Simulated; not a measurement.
The system is Cu3O2.

```
CELL_PARAMETERS angstrom
-2.02298 2.02298 3.67362
2.02298 -2.02298 3.67362
2.02298 2.02298 -3.67362
ATOMIC_POSITIONS crystal
Cu 0.00000 0.00000 0.00000
Cu 0.75000 0.25000 0.50000
Cu 0.25000 0.75000 0.50000
O 0.50000 0.00000 0.50000
O 0.00000 0.50000 0.50000
```

The cell comes from a database or a generator and needn't be the stable form of this composition.

```yaml
Program: an electronic-structure code
Task: relaxation of cell and atoms
Functional: BLYP
Potentials_or_basis: built-in PAW
Cutoff: "420 eV (not typed: the program's choice for these potentials)"
k_mesh: 9 × 9 × 9
Occupations: fermi-dirac, width 0.05 eV
Spin: no spin polarisation
```

At the start: volume 12.03 Å³/atom.

**Question.** Where does the relaxation end?

**Answer.** It ends after 9 steps and the volume is 12.90 Å³/atom (+7.3 %); space group I4/mmm (No. 139, to 0.05 Å).

The path:
```tsv
step	energy change (eV)	largest force (eV/Å)	volume (Å³)
1	0.0000	0.0000	60.14
2	-0.0425	0.0000	61.76
3	-0.0582	0.0000	63.71
4	-0.0579	0.0000	64.03
5	-0.0579	0.0000	64.05
6	-0.0780	0.0000	64.05
7	-0.0773	0.0000	64.46
8	-0.0771	0.0000	64.51
9	-0.0788	0.0000	64.51
```

Final structure:
```cif
data_structure
_symmetry_space_group_name_H-M 'P 1'
_symmetry_Int_Tables_number 1
_cell_length_a 4.7253
_cell_length_b 4.7253
_cell_length_c 4.7253
_cell_angle_alpha 127.441
_cell_angle_beta 127.441
_cell_angle_gamma 77.532
_cell_volume 64.51
loop_
_atom_site_label
_atom_site_type_symbol
_atom_site_fract_x
_atom_site_fract_y
_atom_site_fract_z
_atom_site_occupancy
Cu1 Cu 0.00000 0.00000 0.00000 1
Cu2 Cu 0.75000 0.25000 0.50000 1
Cu3 Cu 0.25000 0.75000 0.50000 1
O1 O 0.50000 0.00000 0.50000 1
O2 O 0.00000 0.50000 0.50000 1
```

Caveat: the plane-wave basis is chosen anew once the cell has moved, so the energies of steps on either side of that aren't comparable; the pressure holds a Pulay correction of +0.5 GPa for the finite cutoff; an odd number of electrons without spin polarisation forces a metal; a magnetic or distorted state may lie lower; the run has no spin polarisation; the PAW data sets come from PBE, with cores solved anew for the run's functional, which leaves a small shift of forces and pressure.

Run time: the BLYP cell relaxation behind this (5 atoms in its input) took 62 s (wall time) on 2 threads of Arm Neoverse V1, with a peak memory of 0.46 GiB. Launch command: `dft run input.yaml --threads 2 --pin off --max-ram 5632MiB --backend cpu --events-out ev --progress --plain --runs-dir out`. The host was shared, so the time is rough. The program was a development build.
